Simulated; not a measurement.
# Ni2Ge: biaxial against axial strain

The task, for Ni2Ge: map the energy over biaxial and axial strain.

Program: an electronic-structure code. Level of theory: DFT PBEsol, scalar-relativistic, plane waves, PAW. These are calculated values, not measurements.

1 further run of the same task is left out (set aside as unsound or not needed). Runs told in other sessions of the task aren't counted.

## 1. The starting structure

Symmetry: P6_3/mmc, No. 194, hexagonal system. Conventional cell: a = 3.972 Å, b = 3.972 Å, c = 5.014 Å, α = 90.00°, β = 90.00°, γ = 120.00°. Ni (site symmetry -6m2) is surrounded by 5 Ge at 2.29 to 2.51 Å and 6 Ni at 2.61 Å. Ni (site symmetry -3m) has 8 Ni at 2.51 to 2.61 Å and 6 Ge at 2.61 Å in its first shell of neighbours. Ge (site symmetry -6m2) is surrounded by 11 Ni at 2.29 to 2.61 Å.

As a file:

```
Ni Ge
1.0
     3.97196    0.00000    0.00000
    -1.98598    3.43982    0.00000
     0.00000    0.00000    5.01406
Ni Ge
4 2
Direct
  0.66667 0.33333 0.25000
  0.33333 0.66667 0.75000
  0.00000 0.00000 0.00000
  0.00000 0.00000 0.50000
  0.66667 0.33333 0.75000
  0.33333 0.66667 0.25000
```

It goes back to an entry of the Materials Project, which need not be the stable form.

It is the result of an earlier relaxation at this level (volume 11.42 Å³/atom; gap on the mesh: none (metal)).

## 2. Zero of energy

The reference gives a free energy of -31728.9088 eV, pressure 0.04 GPa, largest force 0.000 eV/Å and gap on the mesh none (metal). It was computed beforehand with the settings of the runs below.

## 3. Setting up biaxial against axial strain

The cell is strained by p along both x and y and by q along z, with fractional coordinates fixed.

## 4. Point p = -0.080, q = -0.080

Input file input.yaml:

```yaml
crystal:
  lattice:
    - [3.6542058112, 0.0, 0.0]
    - [-1.8271029056, 3.1646350632, 0.0]
    - [0.0, 0.0, 4.6129346728]
  atoms:
    - { symbol: Ni, position: [0.6666666667, 0.3333333333, 0.25] }
    - { symbol: Ni, position: [0.3333333333, 0.6666666667, 0.75] }
    - { symbol: Ni, position: [0.0, 0.0, 0.0] }
    - { symbol: Ni, position: [0.0, 0.0, 0.5] }
    - { symbol: Ge, position: [0.6666666667, 0.3333333333, 0.75] }
    - { symbol: Ge, position: [0.3333333333, 0.6666666667, 0.25] }
basis:
  ecutwfc: 420
kpoints:
  mp_grid: { grid: [12, 12, 10] }
hamiltonian:
  xc: pbesol
scf:
  occupations: { method: gaussian, width: 0.15 }
output:
  forces: true
  stress: true
  eigenvalues: true
```

Run with:

```bash
> dft run input.yaml --threads 2 --pin off --max-ram 5120MiB --backend cpu --events-out ev --progress --plain --runs-dir out
```

The program printed, cut to the lines that bear on the results:

```text
Warning: RAYON_NUM_THREADS=2 ignored (pool sized by the plan → 2); use --threads N
[...]
Pseudopotentials: kind: paw
Pseudopotential: Ni, paw, valence charge 18, recommended cutoff 420 eV (normal), Ni.paw
Pseudopotential: Ge, paw, valence charge 14, recommended cutoff 420 eV (normal), Ge.paw
Functional definition: PBEsol
[...]
Crystal: 6 atoms, lattice volume = 53.345 Å³
Basis set: ecut = 420 eV, 1023 PW (Γ), exchange–correlation on 50×50×64 points (8 copies of the dense FFT grid, shifted against one another)
Bands: 60, of which v1, the nominal top of the filled ones, is band 50 counted from 1 (49 counted from 0)
Symmetry: 24 space group operations
Space group: P63/mmc (ITA 194), of the structure as read, at distance tolerance 3.8e-5 Å
k-points: 114 of 1440
[...]
SCF iter   1: F=—  HF=-31725.500185 eV  |F-HF|=—  |Δ(HF+E_count)|=         —  Δρ=2.39e-2  dr2=1.63e-1  ethr=1.77e-3  ⟨swp⟩=5.2  Hψ=22684  notcnv=0  defer=69
[...]
SCF iter   8: F=-31725.468158 eV  HF=-31725.468158 eV  |F-HF|=2.29e-8  |Δ(HF+E_count)|=   5.26e-8  Δρ=8.18e-6  dr2=1.74e-8  ethr=1.00e-10  ⟨swp⟩=9.3  Hψ=31915  notcnv=0
[...]
SCF converged after 8 iterations
Free energy (F): -31725.468158 eV
[...]
E sigma→0 (E₀):  -31725.452803 eV
Entropy (-TS):   -0.030711 eV (-5.119 meV/atom)
Fermi energy:    24.678040 eV
[...]
--- Forces (eV/Å), atoms counted from 1 ---
  atom   1  Ni    -0.00000000     0.00000000     0.00000000
  atom   2  Ni    -0.00000000    -0.00000000    -0.00000000
  atom   3  Ni     0.00000000     0.00000000     0.00000000
  atom   4  Ni     0.00000000    -0.00000000     0.00000000
  atom   5  Ge     0.00000000     0.00000000     0.00000000
  atom   6  Ge     0.00000000    -0.00000000    -0.00000000
[...]
--- Stress (GPa, compression-positive) ---
       96.726929       0.000000       0.000000
        0.000000      96.726929       0.000000
        0.000000       0.000000      83.195370
  P = ⅓ Tr σ = 92.2164 GPa (922.164 kbar)
--- Band table (eV; the first three rows and the last of 114) ---
[...]
```

Wall time 13 s (2 threads of Arm Neoverse V1, shared host); peak memory 0.55 GiB.

## 5. At p = -0.080, q = 0.000

input.yaml: that of step 4 with these lines changed.

```diff
@@ -4,3 +4,3 @@
     - [-1.8271029056, 3.1646350632, 0.0]
-    - [0.0, 0.0, 4.6129346728]
+    - [0.0, 0.0, 5.014059427]
   atoms:
```

Run with:

```bash
> dft run input.yaml --threads 2 --pin off --max-ram 5120MiB --backend cpu --events-out ev --progress --plain --runs-dir out
```

The program printed, cut to the lines that bear on the results:

```text
[...]
SCF converged after 9 iterations
Free energy (F): -31726.997208 eV
[...]
E sigma→0 (E₀):  -31726.980173 eV
Entropy (-TS):   -0.034069 eV (-5.678 meV/atom)
Fermi energy:    22.298733 eV
[...]
--- Forces (eV/Å), atoms counted from 1 ---
  atom   1  Ni    -0.00000000     0.00000000     0.00000000
  atom   2  Ni    -0.00000000    -0.00000000     0.00000000
  atom   3  Ni    -0.00000000     0.00000000    -0.00000000
  atom   4  Ni    -0.00000000     0.00000000     0.00000000
  atom   5  Ge     0.00000000     0.00000000     0.00000000
  atom   6  Ge     0.00000000    -0.00000000     0.00000000
[...]
--- Stress (GPa, compression-positive) ---
       69.358194       0.000000       0.000000
        0.000000      69.358194       0.000000
        0.000000       0.000000      29.175318
  P = ⅓ Tr σ = 55.9639 GPa (559.639 kbar)
--- Band table (eV; the first three rows and the last of 114) ---
[...]
```

Run time: 16 s. Hardware: 2 threads of Arm Neoverse V1, shared host; peak memory 0.57 GiB.

## 6. Point p = -0.080, q = 0.080

input.yaml: that of step 5 with these lines changed.

```diff
@@ -4,3 +4,3 @@
     - [-1.8271029056, 3.1646350632, 0.0]
-    - [0.0, 0.0, 5.014059427]
+    - [0.0, 0.0, 5.4151841812]
   atoms:
@@ -24 +24,5 @@
   eigenvalues: true
+  write_density: true
+  write_potential: true
+  elf: true
+  volumetric_format: npy
```

Run with:

```bash
> dft run input.yaml --threads 2 --pin off --max-ram 5120MiB --backend cpu --events-out ev --progress --plain --runs-dir out
```

The program printed, cut to the lines that bear on the results:

```text
Warning: RAYON_NUM_THREADS=2 ignored (pool sized by the plan → 2); use --threads N
[...]
Pseudopotentials: kind: paw
Pseudopotential: Ni, paw, valence charge 18, recommended cutoff 420 eV (normal), Ni.paw
Pseudopotential: Ge, paw, valence charge 14, recommended cutoff 420 eV (normal), Ge.paw
Functional definition: PBEsol
[...]
Crystal: 6 atoms, lattice volume = 62.622 Å³
Basis set: ecut = 420 eV, 1183 PW (Γ), exchange–correlation on 50×50×80 points (8 copies of the dense FFT grid, shifted against one another)
Bands: 60, of which v1, the nominal top of the filled ones, is band 50 counted from 1 (49 counted from 0)
Symmetry: 24 space group operations
Space group: P63/mmc (ITA 194), of the structure as read, at distance tolerance 4.0e-5 Å
k-points: 114 of 1440
[...]
SCF iter   1: F=—  HF=-31727.456408 eV  |F-HF|=—  |Δ(HF+E_count)|=         —  Δρ=2.43e-2  dr2=1.91e-1  ethr=1.77e-3  ⟨swp⟩=5.4  Hψ=22164  notcnv=0  defer=105
[...]
SCF iter   8: F=-31727.422097 eV  HF=-31727.422097 eV  |F-HF|=3.04e-8  |Δ(HF+E_count)|=   1.31e-7  Δρ=8.15e-6  dr2=2.72e-8  ethr=1.00e-10  ⟨swp⟩=12.2  Hψ=46740  notcnv=0
[...]
SCF converged after 8 iterations
Free energy (F): -31727.422097 eV
[...]
E sigma→0 (E₀):  -31727.404864 eV
Entropy (-TS):   -0.034465 eV (-5.744 meV/atom)
Fermi energy:    20.248717 eV
[...]
--- Forces (eV/Å), atoms counted from 1 ---
  atom   1  Ni     0.00000000     0.00000000     0.00000000
  atom   2  Ni     0.00000000    -0.00000000    -0.00000000
  atom   3  Ni     0.00000000    -0.00000000     0.00000000
  atom   4  Ni     0.00000000     0.00000000    -0.00000000
  atom   5  Ge     0.00000000     0.00000000     0.00000000
  atom   6  Ge     0.00000000    -0.00000000    -0.00000000
[...]
--- Stress (GPa, compression-positive) ---
       49.465151       0.000000       0.000000
        0.000000      49.465151       0.000000
        0.000000       0.000000       3.127242
  P = ⅓ Tr σ = 34.0192 GPa (340.192 kbar)
--- Band table (eV; the first three rows and the last of 114) ---
[...]
```

Run time: 21 s. Hardware: 2 threads of Arm Neoverse V1, shared host; peak memory 0.59 GiB.

Density in a lattice plane of the grid's cell (edges 3.65 and 5.42 Å, at 0.333 of the third edge), which holds Ni and Ge.

Ten even steps from '0' (0.23 e/Å³) to '9' (52.62 e/Å³):
```
0000000000000000
0000000000000000
0000000000000000
0000000001341000
0000000002793000
0000000001341000
0000000000000000
0000000000000000
0000000000000000
0000000000000000
0000000000000000
0000000000000000
0000000000110000
0000000002452000
0000000003894100
0000000002452000
0000000000110000
0000000000000000
0000000000000000
0000000000000000
```
Columns run along the first of these edges and rows up along the second, over one cell in 16 and 20 even steps from the bottom left corner. Atoms in the plane (fractional): Ni at (0.67, 0.25), Ge at (0.67, 0.75).

ELF in the same plane.

Ten even steps from '0' (0.02) to '9' (0.69):
```
3222233444444444
4333345544444455
5433345543212456
5332346531000256
5322346530000246
5332346531000256
5433345543212456
4333345544444455
3222233444444444
2222223333333333
3322233332222233
4444444322222223
5555554323444323
5655654335776433
5665654346997433
5655654335776433
5555554323444323
4444444322222223
3322233332222233
2222223333333333
```
Columns run along the first of these edges and rows up along the second, over one cell in 16 and 20 even steps from the bottom left corner. Atoms in the plane (fractional): Ni at (0.67, 0.25), Ge at (0.67, 0.75).

Both are smooth fields of the valence electrons: close to the nuclei they are not physical.

## 7. At p = 0.000, q = -0.080

input.yaml: that of step 6 with these lines changed.

```diff
@@ -2,5 +2,5 @@
   lattice:
-    - [3.6542058112, 0.0, 0.0]
-    - [-1.8271029056, 3.1646350632, 0.0]
-    - [0.0, 0.0, 5.4151841812]
+    - [3.9719628383, 0.0, 0.0]
+    - [-1.9859814191, 3.4398207208, 0.0]
+    - [0.0, 0.0, 4.6129346728]
   atoms:
@@ -24,5 +24 @@
   eigenvalues: true
-  write_density: true
-  write_potential: true
-  elf: true
-  volumetric_format: npy
```

Run with:

```bash
> dft run input.yaml --threads 2 --pin off --max-ram 5120MiB --backend cpu --events-out ev --progress --plain --runs-dir out
```

The program printed, cut to the lines that bear on the results:

```text
[...]
SCF converged after 8 iterations
Free energy (F): -31728.306069 eV
[...]
E sigma→0 (E₀):  -31728.288102 eV
Entropy (-TS):   -0.035933 eV (-5.989 meV/atom)
Fermi energy:    20.225032 eV
[...]
--- Forces (eV/Å), atoms counted from 1 ---
  atom   1  Ni    -0.00000000     0.00000000     0.00000000
  atom   2  Ni     0.00000000    -0.00000000     0.00000000
  atom   3  Ni     0.00000000     0.00000000     0.00000000
  atom   4  Ni     0.00000000     0.00000000     0.00000000
  atom   5  Ge    -0.00000000     0.00000000     0.00000000
  atom   6  Ge     0.00000000    -0.00000000     0.00000000
[...]
--- Stress (GPa, compression-positive) ---
       10.835826       0.000000       0.000000
        0.000000      10.835826       0.000000
        0.000000       0.000000      40.883251
  P = ⅓ Tr σ = 20.8516 GPa (208.516 kbar)
--- Band table (eV; the first three rows and the last of 114) ---
[...]
```

Run time: 15 s. Hardware: 2 threads of Arm Neoverse V1, shared host; peak memory 0.59 GiB.

## 8. Point p = 0.000, q = 0.080

input.yaml: that of step 7 with these lines changed.

```diff
@@ -4,3 +4,3 @@
     - [-1.9859814191, 3.4398207208, 0.0]
-    - [0.0, 0.0, 4.6129346728]
+    - [0.0, 0.0, 5.4151841812]
   atoms:
@@ -24 +24,5 @@
   eigenvalues: true
+  write_density: true
+  write_potential: true
+  elf: true
+  volumetric_format: npy
```

Run with:

```bash
> dft run input.yaml --threads 2 --pin off --max-ram 5120MiB --backend cpu --events-out ev --progress --plain --runs-dir out
```

The program printed, cut to the lines that bear on the results:

```text
[...]
SCF converged after 8 iterations
Free energy (F): -31728.576922 eV
[...]
E sigma→0 (E₀):  -31728.553109 eV
Entropy (-TS):   -0.047625 eV (-7.938 meV/atom)
Fermi energy:    16.513239 eV
[...]
--- Forces (eV/Å), atoms counted from 1 ---
  atom   1  Ni    -0.00000000     0.00000000    -0.00000000
  atom   2  Ni     0.00000000    -0.00000000     0.00000000
  atom   3  Ni    -0.00000000     0.00000000     0.00000000
  atom   4  Ni    -0.00000000    -0.00000000     0.00000000
  atom   5  Ge    -0.00000000     0.00000000    -0.00000000
  atom   6  Ge     0.00000000    -0.00000000     0.00000000
[...]
--- Stress (GPa, compression-positive) ---
       -7.479721       0.000000       0.000000
        0.000000      -7.479721      -0.000000
        0.000000      -0.000000     -16.916156
  P = ⅓ Tr σ = -10.6252 GPa (-106.252 kbar)
--- Band table (eV; the first three rows and the last of 114) ---
[...]
```

Run time: 28 s. Hardware: 2 threads of Arm Neoverse V1, shared host; peak memory 0.64 GiB.

Density in a lattice plane of the grid's cell (edges 3.97 and 5.42 Å, at 0.333 of the third edge), which holds Ni and Ge.

Values in e/Å³, 12 rows by 8 columns:
```
 0.22  0.26  0.24  0.22  0.30  0.49  0.43  0.26
 0.28  0.27  0.26  0.31  0.75  5.68  3.17  0.51
 0.34  0.29  0.29  0.38  1.48 36.17 16.14  0.79
 0.28  0.27  0.26  0.31  0.75  5.68  3.17  0.51
 0.22  0.26  0.24  0.22  0.30  0.49  0.43  0.26
 0.21  0.27  0.25  0.19  0.19  0.25  0.23  0.18
 0.22  0.27  0.25  0.22  0.29  0.61  0.50  0.25
 0.28  0.29  0.29  0.30  1.08  9.29  5.65  0.59
 0.33  0.32  0.31  0.38  2.58 41.86 22.09  1.12
 0.28  0.29  0.29  0.30  1.08  9.29  5.65  0.59
 0.22  0.27  0.25  0.22  0.29  0.61  0.50  0.25
 0.21  0.27  0.25  0.19  0.19  0.25  0.23  0.18
```
Columns run along the first of these edges and rows up along the second, over one cell in 8 and 12 even steps from the bottom left corner. Atoms in the plane (fractional): Ni at (0.67, 0.25), Ge at (0.67, 0.75).

ELF in the same plane.

Ten even steps from '0' (0.02) to '9' (0.69):
```
322222334444444443
433333455544444555
533333555432123456
533233565410001456
532223565310101356
533233565410001456
533333555432123456
433333455544444555
322222334444444443
222222233344444333
322223333222222233
444344432222222223
555555532234443223
566566532346764323
566666532358985323
566566532346764323
555555532234443223
444344432222222223
322223333222222233
222222233344444333
```
Columns run along the first of these edges and rows up along the second, over one cell in 18 and 20 even steps from the bottom left corner. Atoms in the plane (fractional): Ni at (0.67, 0.25), Ge at (0.67, 0.75).

Both are smooth fields of the valence electrons: close to the nuclei they are not physical.

The highest ELF values outside the cores: 0.46 beside Ge, off the lines to its neighbours, 1.2 Å from Ge.

## 9. Point p = 0.080, q = -0.080

input.yaml: that of step 8 with these lines changed.

```diff
@@ -2,5 +2,5 @@
   lattice:
-    - [3.9719628383, 0.0, 0.0]
-    - [-1.9859814191, 3.4398207208, 0.0]
-    - [0.0, 0.0, 5.4151841812]
+    - [4.2897198653, 0.0, 0.0]
+    - [-2.1448599326, 3.7150063785, 0.0]
+    - [0.0, 0.0, 4.6129346728]
   atoms:
@@ -24,5 +24 @@
   eigenvalues: true
-  write_density: true
-  write_potential: true
-  elf: true
-  volumetric_format: npy
```

Run with:

```bash
> dft run input.yaml --threads 2 --pin off --max-ram 5120MiB --backend cpu --events-out ev --progress --plain --runs-dir out
```

The program printed, cut to the lines that bear on the results:

```text
[...]
SCF converged after 8 iterations
Free energy (F): -31727.733355 eV
[...]
E sigma→0 (E₀):  -31727.709864 eV
Entropy (-TS):   -0.046984 eV (-7.831 meV/atom)
Fermi energy:    16.668443 eV
[...]
--- Forces (eV/Å), atoms counted from 1 ---
  atom   1  Ni    -0.00000000     0.00000000    -0.00000000
  atom   2  Ni     0.00000000    -0.00000000     0.00000000
  atom   3  Ni     0.00000000     0.00000000    -0.00000000
  atom   4  Ni     0.00000000    -0.00000000     0.00000000
  atom   5  Ge    -0.00000000     0.00000000    -0.00000000
  atom   6  Ge     0.00000000    -0.00000000     0.00000000
[...]
--- Stress (GPa, compression-positive) ---
      -22.037653      -0.000000       0.000000
       -0.000000     -22.037653      -0.000000
        0.000000      -0.000000      20.103051
  P = ⅓ Tr σ = -7.9908 GPa (-79.908 kbar)
--- Band table (eV; the first three rows and the last of 114) ---
[...]
```

Run time: 17 s. Hardware: 2 threads of Arm Neoverse V1, shared host; peak memory 0.63 GiB.

## 10. Point p = 0.080, q = 0.000

input.yaml: that of step 9 with these lines changed.

```diff
@@ -4,3 +4,3 @@
     - [-2.1448599326, 3.7150063785, 0.0]
-    - [0.0, 0.0, 4.6129346728]
+    - [0.0, 0.0, 5.014059427]
   atoms:
```

Run with:

```bash
> dft run input.yaml --threads 2 --pin off --max-ram 5120MiB --backend cpu --events-out ev --progress --plain --runs-dir out
```

The program printed, cut to the lines that bear on the results:

```text
[...]
SCF converged after 8 iterations
Free energy (F): -31727.804782 eV
[...]
E sigma→0 (E₀):  -31727.779261 eV
Entropy (-TS):   -0.051042 eV (-8.507 meV/atom)
Fermi energy:    14.991977 eV
[...]
--- Forces (eV/Å), atoms counted from 1 ---
  atom   1  Ni    -0.00000000     0.00000000    -0.00000000
  atom   2  Ni     0.00000000    -0.00000000     0.00000000
  atom   3  Ni     0.00000000    -0.00000000     0.00000000
  atom   4  Ni     0.00000000     0.00000000     0.00000000
  atom   5  Ge    -0.00000000     0.00000000    -0.00000000
  atom   6  Ge     0.00000000    -0.00000000     0.00000000
[...]
--- Stress (GPa, compression-positive) ---
      -25.958859       0.000000       0.000000
        0.000000     -25.958859       0.000000
        0.000000       0.000000     -11.794235
  P = ⅓ Tr σ = -21.2373 GPa (-212.373 kbar)
--- Band table (eV; the first three rows and the last of 114) ---
[...]
```

Wall time 19 s (2 threads of Arm Neoverse V1, shared host); peak memory 0.65 GiB.

## 11. At p = 0.080, q = 0.080

input.yaml: that of step 10 with these lines changed.

```diff
@@ -4,3 +4,3 @@
     - [-2.1448599326, 3.7150063785, 0.0]
-    - [0.0, 0.0, 5.014059427]
+    - [0.0, 0.0, 5.4151841812]
   atoms:
```

Run with:

```bash
> dft run input.yaml --threads 2 --pin off --max-ram 5120MiB --backend cpu --events-out ev --progress --plain --runs-dir out
```

The program printed, cut to the lines that bear on the results:

```text
Warning: RAYON_NUM_THREADS=2 ignored (pool sized by the plan → 2); use --threads N
[...]
Pseudopotentials: kind: paw
Pseudopotential: Ni, paw, valence charge 18, recommended cutoff 420 eV (normal), Ni.paw
Pseudopotential: Ge, paw, valence charge 14, recommended cutoff 420 eV (normal), Ge.paw
Functional definition: PBEsol
[...]
Crystal: 6 atoms, lattice volume = 86.298 Å³
Basis set: ecut = 420 eV, 1681 PW (Γ), exchange–correlation on 60×60×80 points (8 copies of the dense FFT grid, shifted against one another)
Bands: 60, of which v1, the nominal top of the filled ones, is band 50 counted from 1 (49 counted from 0)
Symmetry: 24 space group operations
Space group: P63/mmc (ITA 194), of the structure as read, at distance tolerance 4.4e-5 Å
k-points: 114 of 1440
[...]
SCF iter   1: F=—  HF=-31727.079065 eV  |F-HF|=—  |Δ(HF+E_count)|=         —  Δρ=2.06e-2  dr2=2.35e-1  ethr=1.77e-3  ⟨swp⟩=5.6  Hψ=20641  notcnv=0  defer=35
[...]
SCF iter   8: F=-31727.050944 eV  HF=-31727.050944 eV  |F-HF|=1.38e-8  |Δ(HF+E_count)|=   1.13e-7  Δρ=5.56e-6  dr2=1.39e-8  ethr=1.00e-10  ⟨swp⟩=7.4  Hψ=29885  notcnv=0
[...]
SCF converged after 8 iterations
Free energy (F): -31727.050944 eV
[...]
E sigma→0 (E₀):  -31727.021286 eV
Entropy (-TS):   -0.059316 eV (-9.886 meV/atom)
Fermi energy:    13.540138 eV
[...]
--- Forces (eV/Å), atoms counted from 1 ---
  atom   1  Ni    -0.00000000     0.00000000     0.00000000
  atom   2  Ni     0.00000000    -0.00000000     0.00000000
  atom   3  Ni     0.00000000     0.00000000    -0.00000000
  atom   4  Ni     0.00000000     0.00000000     0.00000000
  atom   5  Ge    -0.00000000     0.00000000     0.00000000
  atom   6  Ge     0.00000000    -0.00000000     0.00000000
[...]
--- Stress (GPa, compression-positive) ---
      -28.018238       0.000000       0.000000
        0.000000     -28.018238       0.000000
        0.000000       0.000000     -23.851741
  P = ⅓ Tr σ = -26.6294 GPa (-266.294 kbar)
--- Band table (eV; the first three rows and the last of 114) ---
[...]
```

Run time: 21 s. Hardware: 2 threads of Arm Neoverse V1, shared host; peak memory 0.67 GiB.

[end of part 1 of 2]
